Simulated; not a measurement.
**CH8N3NbO: single points with varied inputs**

Aim: run CH8N3NbO under a spread of inputs, and see what each costs and gives.

The runs use an electronic-structure code, Gaussian basis; the settings change from run to run.

### Step 1. The relaxed structure

The structure was relaxed beforehand with PBE0-D4 in a triple-zeta def2 set. Nb takes a core potential in def2 sets; no spin-orbit term is included.

SMILES `C[O][Nb](=[NH])([NH2])[NH2]`, 14 atoms, charge 0, spin multiplicity 1.

Atoms are counted from 1 here; the program's logs count them from 0.

Bond lengths: C1–O2 1.392 Å, C1–H7 1.095 Å, C1–H8 1.095 Å, C1–H9 1.095 Å, O2–Nb3 1.895 Å, Nb3–N4 1.751 Å, Nb3–N5 1.988 Å, Nb3–N6 1.988 Å, N4–H10 1.008 Å, N5–H11 1.008 Å, N5–H12 1.010 Å, N6–H13 1.010 Å, N6–H14 1.008 Å. Angles: O2–C1–H7 110.1°, O2–C1–H8 110.1°, O2–C1–H9 111.3°, H7–C1–H8 108.3°, H7–C1–H9 108.5°, H8–C1–H9 108.5°, C1–O2–Nb3 149.1°, O2–Nb3–N4 114.1°, O2–Nb3–N5 109.2°, O2–Nb3–N6 109.2°, N4–Nb3–N5 105.7°, N4–Nb3–N6 105.7°, N5–Nb3–N6 112.9°, Nb3–N4–H10 172.1°, Nb3–N5–H11 125.6°, Nb3–N5–H12 124.4°, H11–N5–H12 109.9°, Nb3–N6–H13 124.4° and more.

### Step 2. B2PLYP/def2-TZVPD

This run has multiplicity 3, high accuracy.

in.yaml reads:

```yaml
crystal:
  periodic: [false, false, false]
  atoms:
    - {symbol: C, position_ang: [-0.508850, -0.147585, 2.487346]}
    - {symbol: O, position_ang: [-0.463816, -0.395653, 1.118356]}
    - {symbol: Nb, position_ang: [0.164562, 0.090983, -0.601676]}
    - {symbol: N, position_ang: [1.189114, 1.511349, -0.612845]}
    - {symbol: N, position_ang: [-1.385669, 0.537466, -1.763225]}
    - {symbol: N, position_ang: [1.280634, -1.382711, -1.332667]}
    - {symbol: H, position_ang: [-0.123997, -1.011971, 3.039327]}
    - {symbol: H, position_ang: [-1.542261, 0.030375, 2.804043]}
    - {symbol: H, position_ang: [0.091241, 0.729031, 2.753671]}
    - {symbol: H, position_ang: [1.759037, 2.332609, -0.481597]}
    - {symbol: H, position_ang: [-1.491331, 1.383055, -2.300998]}
    - {symbol: H, position_ang: [-2.162119, -0.083863, -1.942166]}
    - {symbol: H, position_ang: [0.968004, -2.338015, -1.435570]}
    - {symbol: H, position_ang: [2.212551, -1.284368, -1.703101]}
basis:
  gaussian: {orbitals: def2-TZVPD}
magnetization: {spin_polarized: true, initial_magnetization: 2}
hamiltonian: {xc: {name: B2PLYP}}
accuracy: high
```

Command:

```
> dft run in.yaml --threads 4 --pin off --events-out ev --progress --plain --max-ram 11315MiB
```

What it wrote:

```text
Functional definition: B2PLYP
  name "B2PLYP"
  cite "Grimme, J. Chem. Phys. 124, 034108 (2006) doi:10.1063/1.2148954"
  cite "Becke, Phys. Rev. A 38, 3098 (1988) doi:10.1103/PhysRevA.38.3098"
  cite "Lee, Yang & Parr, Phys. Rev. B 37, 785 (1988) doi:10.1103/PhysRevB.37.785"
  parameter a = 0.53
  parameter c = 0.27
  exchange = (1 - a)*b88_x + a*exact_x
  correlation = (1 - c)*lyp_c + c*(mp2_os + mp2_ss)
5140 factors; integrals over basis functions are off by at most 2.6e-8 eV
mean field evaluation 1: about -9199.7273 eV, gradient 6.4e1 eV
mean field evaluation 2: about -9199.8305 eV, gradient 6.4e1 eV
mean field evaluation 4: about -9210.3444 eV, gradient 3.3e1 eV
mean field evaluation 8: about -9215.3956 eV, gradient 7.1e-1 eV
mean field evaluation 16: about -9215.4295 eV, gradient 4.7e-1 eV
mean field evaluation 32: about -9216.2034 eV, gradient 1.9e-1 eV
mean field evaluation 64: about -9216.1604 eV, gradient 3.3e0 eV
mean field -9216.25132438 eV, -338.6909891714 hartree, gradient 2.5e-8 eV, S^2 2.007423; 8 other end points of the search recorded, 0 dependent functions left out
5 core orbitals not correlated: weight in the atoms' cores, before any rotation towards them, 1.000 or more for the frozen orbitals, at most 0.000 for the correlated occupied ones
reference -9216.25136271 eV, -338.6909905801 hartree; 24, 22 occupied and 271, 273 virtual orbitals, 5140 factors
second order -46.02038831 eV of doubles, -0.00000000 eV of singles
Total energy: -9228.67686755 eV, -339.1476194607 hartree
```

Wall time 2 min (4 threads of Arm Neoverse V2, shared host); peak memory 3.6 GiB.

⟨S²⟩ 2.007.

### Step 3. SVWN5/x2c-TZVPPall

This run has charge -1, multiplicity 2, high accuracy.

in.yaml, as its differences from that of step 2:

```diff
@@ -18,5 +18,7 @@
 basis:
-  gaussian: {orbitals: def2-TZVPD}
-magnetization: {spin_polarized: true, initial_magnetization: 2}
-hamiltonian: {xc: {name: B2PLYP}}
+  gaussian: {orbitals: x2c-TZVPPall}
+total_charge: -1
+magnetization: {spin_polarized: true, initial_magnetization: 1}
+hamiltonian: {xc: {name: SVWN5}}
 accuracy: high
+output: {forces: true}
```

The command is unchanged.

What it wrote, cut to the lines that bear on the results:

```text
Functional definition: SVWN5
  name "SVWN5"
  cite "Dirac, Proc. Camb. Phil. Soc. 26, 376 (1930) doi:10.1017/S0305004100016108"
  cite "Slater, Phys. Rev. 81, 385 (1951) doi:10.1103/PhysRev.81.385"
  cite "Vosko, Wilk & Nusair, Can. J. Phys. 58, 1200 (1980) doi:10.1139/p80-159"
[...]
6109 factors; integrals over basis functions are off by at most 1.4e-7 eV
[...]
mean field -111444.87590170 eV, -4095.5236493374 hartree, gradient 5.1e-8 eV, S^2 0.750448; 10 other end points of the search recorded, 0 dependent functions left out
[...]
reference -111444.87590697 eV, -4095.5236495310 hartree; 43, 42 occupied and 303, 304 virtual orbitals, 6109 factors
Total energy: -111444.87590697 eV, -4095.5236495310 hartree
Relativity: scalar
Atom 0 at    -0.508850    -0.147585     2.487346 Å, force     0.057015    -0.138020    -0.948704 eV/Å
[...]
Atom 4 at    -1.385669     0.537466    -1.763225 Å, force     0.565199     0.034112     0.542101 eV/Å
Atom 5 at     1.280634    -1.382711    -1.332667 Å, force    -0.247585     0.620116     0.410731 eV/Å
Atom 6 at    -0.123997    -1.011971     3.039327 Å, force     0.152299    -0.346007     0.208277 eV/Å
Atom 7 at    -1.542261     0.030375     2.804043 Å, force    -0.411122     0.067868     0.115461 eV/Å
Atom 8 at     0.091241     0.729031     2.753671 Å, force     0.217196     0.315698     0.086586 eV/Å
Atom 9 at     1.759037     2.332609    -0.481597 Å, force     0.299603     0.418955     0.011024 eV/Å
Atom 10 at    -1.491331     1.383055    -2.300998 Å, force    -0.014502     0.739984    -0.350399 eV/Å
Atom 11 at    -2.162119    -0.083863    -1.942166 Å, force    -0.327534    -0.534140    -0.008268 eV/Å
Atom 12 at     0.968004    -2.338015    -1.435570 Å, force    -0.399809    -0.483254    -0.019505 eV/Å
Atom 13 at     2.212551    -1.284368    -1.703101 Å, force     0.766922     0.176479    -0.224344 eV/Å
Dipole moment:     0.125193     0.280016     0.474724 e Å
```

It took 46 s on 4 threads of Arm Neoverse V2, shared host; peak memory 4 GiB.

Largest force 1.343 eV/Å, ⟨S²⟩ 0.750.

### Step 4. MP2/ANO-RCC-VTZP

This run has atoms shaken by 0.15 Å.

in.yaml reads:

```yaml
crystal:
  periodic: [false, false, false]
  atoms:
    - {symbol: C, position_ang: [-0.540228, -0.211610, 2.529623]}
    - {symbol: O, position_ang: [-0.508795, -0.530861, 1.136781]}
    - {symbol: Nb, position_ang: [0.064273, 0.431360, -0.855960]}
    - {symbol: N, position_ang: [0.997072, 1.656552, -0.539267]}
    - {symbol: N, position_ang: [-1.261160, 0.530538, -1.572677]}
    - {symbol: N, position_ang: [1.317643, -1.310561, -1.481090]}
    - {symbol: H, position_ang: [-0.161872, -1.077500, 3.132521]}
    - {symbol: H, position_ang: [-1.778014, 0.180554, 2.572965]}
    - {symbol: H, position_ang: [0.039528, 0.517865, 2.405749]}
    - {symbol: H, position_ang: [1.838511, 2.462428, -0.655079]}
    - {symbol: H, position_ang: [-1.329765, 1.332229, -2.340116]}
    - {symbol: H, position_ang: [-2.106295, -0.090592, -1.864784]}
    - {symbol: H, position_ang: [0.996662, -2.396855, -1.441091]}
    - {symbol: H, position_ang: [1.945125, -1.264764, -1.816553]}
basis:
  gaussian: {orbitals: ANO-RCC-VTZP}
hamiltonian: {xc: {name: HF}}
correlation: {method: mp2}
output: {forces: true}
```

Launched as before.

What it wrote, cut to the lines that bear on the results:

```text
Functional definition: HF
  name "HF"
  cite "Fock, Z. Phys. 61, 126 (1930) doi:10.1007/BF01340294"
  parent pbe
[...]
2063 factors; integrals over basis functions are off by at most 1.1e-3 eV
[...]
mean field -111506.10444312 eV, -4097.7737567325 hartree, gradient 2.4e-6 eV, S^2 0.000000; 0 other end points of the search recorded, 0 dependent functions left out
19 core orbitals not correlated: weight in the atoms' cores, before any rotation towards them, 1.000 or more for the frozen orbitals, at most 0.000 for the correlated occupied ones
reference -111506.10444312 eV, -4097.7737567325 hartree; 23, 23 occupied and 288, 288 virtual orbitals, 2063 factors
second order -43.26781234 eV of doubles, -0.00000000 eV of singles
[...]
Total energy: -111549.37225546 eV, -4099.3638195080 hartree
Relativity: scalar
[...]
Atom 4 at    -1.261160     0.530538    -1.572677 Å, force   -28.087602     4.761126   -18.662018 eV/Å
Atom 5 at     1.317643    -1.310561    -1.481090 Å, force   -36.136452    -4.019381    18.271241 eV/Å
Atom 6 at    -0.161872    -1.077500     3.132521 Å, force    -0.857541     0.969114    -0.258732 eV/Å
Atom 7 at    -1.778014     0.180554     2.572965 Å, force     3.721448    -1.273859     1.353960 eV/Å
Atom 8 at     0.039528     0.517865     2.405749 Å, force     4.729410     6.549162     1.548552 eV/Å
Atom 9 at     1.838511     2.462428    -0.655079 Å, force    -3.183523    -2.572019     0.589205 eV/Å
Atom 10 at    -1.329765     1.332229    -2.340116 Å, force    -0.411089    -1.293400     1.769950 eV/Å
Atom 11 at    -2.106295    -0.090592    -1.864784 Å, force     1.768102     1.125727     0.936096 eV/Å
Atom 12 at     0.996662    -2.396855    -1.441091 Å, force     0.803831     3.934810    -0.137151 eV/Å
Atom 13 at     1.945125    -1.264764    -1.816553 Å, force    34.139570     2.458220   -18.070132 eV/Å
Dipole moment:    -0.369438     0.642311    -0.928006 e Å
```

It took 53 s on 4 threads of Arm Neoverse V2, shared host; peak memory 2.2 GiB.

Largest force 40.692 eV/Å, dipole 5.70 D.

### Step 5. SPW92/def2-TZVPP

Set apart from the defaults: multiplicity 3, atoms shaken by 0.03 Å.

in.yaml reads:

```yaml
crystal:
  periodic: [false, false, false]
  atoms:
    - {symbol: C, position_ang: [-0.520541, -0.167524, 2.491946]}
    - {symbol: O, position_ang: [-0.447890, -0.351012, 1.062215]}
    - {symbol: Nb, position_ang: [0.195386, 0.188675, -0.627845]}
    - {symbol: N, position_ang: [1.197657, 1.510109, -0.612033]}
    - {symbol: N, position_ang: [-1.338863, 0.554745, -1.758897]}
    - {symbol: N, position_ang: [1.283212, -1.370134, -1.339359]}
    - {symbol: H, position_ang: [-0.100924, -1.014827, 3.004259]}
    - {symbol: H, position_ang: [-1.530492, 0.020690, 2.844919]}
    - {symbol: H, position_ang: [0.065273, 0.703294, 2.788274]}
    - {symbol: H, position_ang: [1.768000, 2.316027, -0.478021]}
    - {symbol: H, position_ang: [-1.498730, 1.383060, -2.259146]}
    - {symbol: H, position_ang: [-2.135289, -0.092178, -1.972976]}
    - {symbol: H, position_ang: [0.933237, -2.306179, -1.446470]}
    - {symbol: H, position_ang: [2.197250, -1.257947, -1.723418]}
basis:
  gaussian: {orbitals: def2-TZVPP}
magnetization: {spin_polarized: true, initial_magnetization: 2}
hamiltonian: {xc: {name: SPW92}}
output: {forces: true}
```

Launched as before.

What it wrote, cut to the lines that bear on the results:

```text
Functional definition: SPW92
  name "SPW92"
  cite "Dirac, Proc. Camb. Phil. Soc. 26, 376 (1930) doi:10.1017/S0305004100016108"
  cite "Slater, Phys. Rev. 81, 385 (1951) doi:10.1103/PhysRev.81.385"
  cite "Perdew & Wang, Phys. Rev. B 45, 13244 (1992) doi:10.1103/PhysRevB.45.13244"
[...]
1597 factors; their error is unknown
[...]
mean field -9172.59210894 eV, -337.0865425974 hartree, gradient 1.4e-5 eV, S^2 2.003143; 10 other end points of the search recorded, 0 dependent functions left out
[...]
reference -9172.59217675 eV, -337.0865450892 hartree; 29, 27 occupied and 294, 296 virtual orbitals, 1597 factors
Total energy: -9172.59217675 eV, -337.0865450892 hartree
Atom 0 at    -0.520541    -0.167524     2.491946 Å, force     0.556644     0.510784    -2.090449 eV/Å
Atom 1 at    -0.447890    -0.351012     1.062215 Å, force    -0.485462    -0.889646     3.217103 eV/Å
[...]
Atom 4 at    -1.338863     0.554745    -1.758897 Å, force    -1.884470    -1.803001    -0.437926 eV/Å
Atom 5 at     1.283212    -1.370134    -1.339359 Å, force     0.062891     0.134059     0.387448 eV/Å
Atom 6 at    -0.100924    -1.014827     3.004259 Å, force     0.171553    -0.888764     0.294127 eV/Å
Atom 7 at    -1.530492     0.020690     2.844919 Å, force    -0.731425    -0.197110    -0.177989 eV/Å
Atom 8 at     0.065273     0.703294     2.788274 Å, force     0.337339     0.433055    -0.047886 eV/Å
Atom 9 at     1.768000     2.316027    -0.478021 Å, force     0.669926     0.847253     0.178205 eV/Å
Atom 10 at    -1.498730     1.383060    -2.259146 Å, force    -0.249384     2.070181    -1.198386 eV/Å
Atom 11 at    -2.135289    -0.092178    -1.972976 Å, force     0.816704     0.519445     0.396151 eV/Å
Atom 12 at     0.933237    -2.306179    -1.446470 Å, force    -0.293155    -1.368726     0.066106 eV/Å
Atom 13 at     2.197250    -1.257947    -1.723418 Å, force     1.132924    -0.051418    -0.560716 eV/Å
Dipole moment:     0.025357    -0.102450     0.182987 e Å
```

It took 21 s on 4 threads of Arm Neoverse V2, shared host; peak memory 1.3 GiB.

Largest force 4.987 eV/Å, dipole 1.01 D, ⟨S²⟩ 2.003.

### Step 6. PBE-QIDH/ANO-RCC-VTZP

Set apart from the defaults: a grid of angular degree 23.

in.yaml reads:

```yaml
crystal:
  periodic: [false, false, false]
  atoms:
    - {symbol: C, position_ang: [-0.508850, -0.147585, 2.487346]}
    - {symbol: O, position_ang: [-0.463816, -0.395653, 1.118356]}
    - {symbol: Nb, position_ang: [0.164562, 0.090983, -0.601676]}
    - {symbol: N, position_ang: [1.189114, 1.511349, -0.612845]}
    - {symbol: N, position_ang: [-1.385669, 0.537466, -1.763225]}
    - {symbol: N, position_ang: [1.280634, -1.382711, -1.332667]}
    - {symbol: H, position_ang: [-0.123997, -1.011971, 3.039327]}
    - {symbol: H, position_ang: [-1.542261, 0.030375, 2.804043]}
    - {symbol: H, position_ang: [0.091241, 0.729031, 2.753671]}
    - {symbol: H, position_ang: [1.759037, 2.332609, -0.481597]}
    - {symbol: H, position_ang: [-1.491331, 1.383055, -2.300998]}
    - {symbol: H, position_ang: [-2.162119, -0.083863, -1.942166]}
    - {symbol: H, position_ang: [0.968004, -2.338015, -1.435570]}
    - {symbol: H, position_ang: [2.212551, -1.284368, -1.703101]}
basis:
  gaussian: {orbitals: ANO-RCC-VTZP, final_grid: {core_spheres: 8, valence_spheres: 7, degree: 23}}
hamiltonian: {xc: {name: PBE-QIDH}}
output: {forces: true}
```

The command is unchanged.

What it wrote, cut to the lines that bear on the results:

```text
Functional definition: PBE-QIDH
  name "PBE-QIDH"
  cite "Brémond, Sancho-García, Pérez-Jiménez & Adamo, J. Chem. Phys. 141, 031101 (2014) doi:10.1063/1.4890314"
  cite "Perdew, Burke & Ernzerhof, Phys. Rev. Lett. 77, 3865 (1996) doi:10.1103/PhysRevLett.77.3865"
[...]
2041 factors; integrals over basis functions are off by at most 1.0e-3 eV
[...]
mean field -111582.86627699 eV, -4100.5947020961 hartree, gradient 2.1e-6 eV, S^2 0.000000; 0 other end points of the search recorded, 0 dependent functions left out
19 core orbitals not correlated: weight in the atoms' cores, before any rotation towards them, 1.000 or more for the frozen orbitals, at most 0.000 for the correlated occupied ones
reference -111582.86630184 eV, -4100.5947030092 hartree; 23, 23 occupied and 288, 288 virtual orbitals, 2041 factors
second order -48.70824901 eV of doubles, -0.00000000 eV of singles
[...]
Atom 4 at    -1.385669     0.537466    -1.763225 Å, force    -0.028997     0.071184    -0.063414 eV/Å
Atom 5 at     1.280634    -1.382711    -1.332667 Å, force     0.087789    -0.013049    -0.043763 eV/Å
Atom 6 at    -0.123997    -1.011971     3.039327 Å, force    -0.074910     0.169293    -0.131091 eV/Å
Atom 7 at    -1.542261     0.030375     2.804043 Å, force     0.206009    -0.038018    -0.083898 eV/Å
Atom 8 at     0.091241     0.729031     2.753671 Å, force    -0.112000    -0.169151    -0.074814 eV/Å
Atom 9 at     1.759037     2.332609    -0.481597 Å, force    -0.063198    -0.091904    -0.017799 eV/Å
Atom 10 at    -1.491331     1.383055    -2.300998 Å, force    -0.000119    -0.154618     0.087381 eV/Å
Atom 11 at    -2.162119    -0.083863    -1.942166 Å, force     0.145283     0.114015     0.033581 eV/Å
Atom 12 at     0.968004    -2.338015    -1.435570 Å, force     0.056429     0.177878     0.018804 eV/Å
Atom 13 at     2.212551    -1.284368    -1.703101 Å, force    -0.161950    -0.037933     0.060955 eV/Å
Dipole moment:    -0.054728    -0.064750     0.047857 e Å
```

Wall time 57 s (4 threads of Arm Neoverse V2, shared host); peak memory 2.2 GiB.

Largest force 0.227 eV/Å, dipole 0.47 D.

### Step 7. PBE0/ANO-RCC-VTZP

This run has charge +1, multiplicity 2, the search for lower states set to full.

in.yaml, as its differences from that of step 6:

```diff
@@ -18,4 +18,7 @@
 basis:
-  gaussian: {orbitals: ANO-RCC-VTZP, final_grid: {core_spheres: 8, valence_spheres: 7, degree: 23}}
-hamiltonian: {xc: {name: PBE-QIDH}}
+  gaussian: {orbitals: ANO-RCC-VTZP}
+total_charge: 1
+magnetization: {spin_polarized: true, initial_magnetization: 1}
+hamiltonian: {xc: {name: PBE0}}
+scf: {lower_state_search: full}
 output: {forces: true}
```

The command is unchanged.

What it wrote, cut to the lines that bear on the results:

```text
Functional definition: PBE0
  name "PBE0"
  cite "Adamo & Barone, J. Chem. Phys. 110, 6158 (1999) doi:10.1063/1.478522"
  cite "Perdew, Burke & Ernzerhof, Phys. Rev. Lett. 77, 3865 (1996) doi:10.1103/PhysRevLett.77.3865"
  parent pbe
[...]
2333 factors; their error is unknown
[...]
mean field -111602.84599735 eV, -4101.3289432767 hartree, gradient 2.6e-5 eV, S^2 0.791146; 12 other end points of the search recorded, 0 dependent functions left out
[...]
reference -111602.84605367 eV, -4101.3289453464 hartree; 42, 41 occupied and 288, 289 virtual orbitals, 2333 factors
Total energy: -111602.84605367 eV, -4101.3289453464 hartree
Relativity: scalar
Atom 0 at    -0.508850    -0.147585     2.487346 Å, force     0.138509     0.319908     0.639193 eV/Å
Atom 1 at    -0.463816    -0.395653     1.118356 Å, force     0.179266     0.059086    -0.871274 eV/Å
[...]
Atom 4 at    -1.385669     0.537466    -1.763225 Å, force    -0.300026    -0.085355    -0.821030 eV/Å
Atom 5 at     1.280634    -1.382711    -1.332667 Å, force     0.180545    -0.431945    -0.741970 eV/Å
Atom 6 at    -0.123997    -1.011971     3.039327 Å, force    -0.094743    -0.036094    -0.130688 eV/Å
Atom 7 at    -1.542261     0.030375     2.804043 Å, force     0.017430    -0.118657    -0.111630 eV/Å
Atom 8 at     0.091241     0.729031     2.753671 Å, force    -0.052807    -0.090435    -0.096906 eV/Å
Atom 9 at     1.759037     2.332609    -0.481597 Å, force     0.104599     0.155392     0.045515 eV/Å
Atom 10 at    -1.491331     1.383055    -2.300998 Å, force    -0.093591     0.278483    -0.183376 eV/Å
Atom 11 at    -2.162119    -0.083863    -1.942166 Å, force    -0.355600    -0.057570     0.061290 eV/Å
Atom 12 at     0.968004    -2.338015    -1.435570 Å, force     0.038403    -0.341267     0.124502 eV/Å
Atom 13 at     2.212551    -1.284368    -1.703101 Å, force     0.325920    -0.023468    -0.116603 eV/Å
Dipole moment:    -0.157867    -0.305736    -0.388494 e Å
```

It took 3.2 min on 4 threads of Arm Neoverse V2, shared host; peak memory 2.8 GiB.

Largest force 2.888 eV/Å, ⟨S²⟩ 0.791.

### Step 8. PBE0/def2-TZVPD

Set apart from the defaults: charge +1, multiplicity 2, a grid of angular degree 47.

in.yaml, as its differences from that of step 7:

```diff
@@ -18,3 +18,3 @@
 basis:
-  gaussian: {orbitals: ANO-RCC-VTZP}
+  gaussian: {orbitals: def2-TZVPD, final_grid: {core_spheres: 20, valence_spheres: 16, degree: 47}}
 total_charge: 1
@@ -22,3 +22,2 @@
 hamiltonian: {xc: {name: PBE0}}
-scf: {lower_state_search: full}
 output: {forces: true}
```

The command is unchanged.

What it wrote, cut to the lines that bear on the results:

```text
Functional definition: PBE0
  name "PBE0"
  cite "Adamo & Barone, J. Chem. Phys. 110, 6158 (1999) doi:10.1063/1.478522"
  cite "Perdew, Burke & Ernzerhof, Phys. Rev. Lett. 77, 3865 (1996) doi:10.1103/PhysRevLett.77.3865"
  parent pbe
[...]
1674 factors; their error is unknown
[...]
mean field -9224.51436205 eV, -338.9946502050 hartree, gradient 2.0e-5 eV, S^2 0.791154; 4 other end points of the search recorded, 0 dependent functions left out
[...]
reference -9224.51441353 eV, -338.9946520967 hartree; 28, 27 occupied and 272, 273 virtual orbitals, 1674 factors
Total energy: -9224.51441353 eV, -338.9946520967 hartree
Atom 0 at    -0.508850    -0.147585     2.487346 Å, force     0.138204     0.312362     0.607291 eV/Å
Atom 1 at    -0.463816    -0.395653     1.118356 Å, force     0.151621     0.038414    -0.792024 eV/Å
[...]
Atom 4 at    -1.385669     0.537466    -1.763225 Å, force    -0.284413    -0.078184    -0.815226 eV/Å
Atom 5 at     1.280634    -1.382711    -1.332667 Å, force     0.181411    -0.414166    -0.738608 eV/Å
Atom 6 at    -0.123997    -1.011971     3.039327 Å, force    -0.081658    -0.063459    -0.109430 eV/Å
Atom 7 at    -1.542261     0.030375     2.804043 Å, force    -0.016312    -0.111619    -0.098146 eV/Å
Atom 8 at     0.091241     0.729031     2.753671 Å, force    -0.033518    -0.061492    -0.084891 eV/Å
Atom 9 at     1.759037     2.332609    -0.481597 Å, force     0.124132     0.184191     0.052907 eV/Å
Atom 10 at    -1.491331     1.383055    -2.300998 Å, force    -0.097714     0.324359    -0.211945 eV/Å
Atom 11 at    -2.162119    -0.083863    -1.942166 Å, force    -0.393975    -0.094271     0.056705 eV/Å
Atom 12 at     0.968004    -2.338015    -1.435570 Å, force     0.016472    -0.389820     0.122631 eV/Å
Atom 13 at     2.212551    -1.284368    -1.703101 Å, force     0.375883    -0.016543    -0.136453 eV/Å
Dipole moment:    -0.159316    -0.308070    -0.389860 e Å
```

It took 22 s on 4 threads of Arm Neoverse V2, shared host; peak memory 1.3 GiB.

Largest force 2.724 eV/Å, ⟨S²⟩ 0.791.

[end of part 1 of 2]
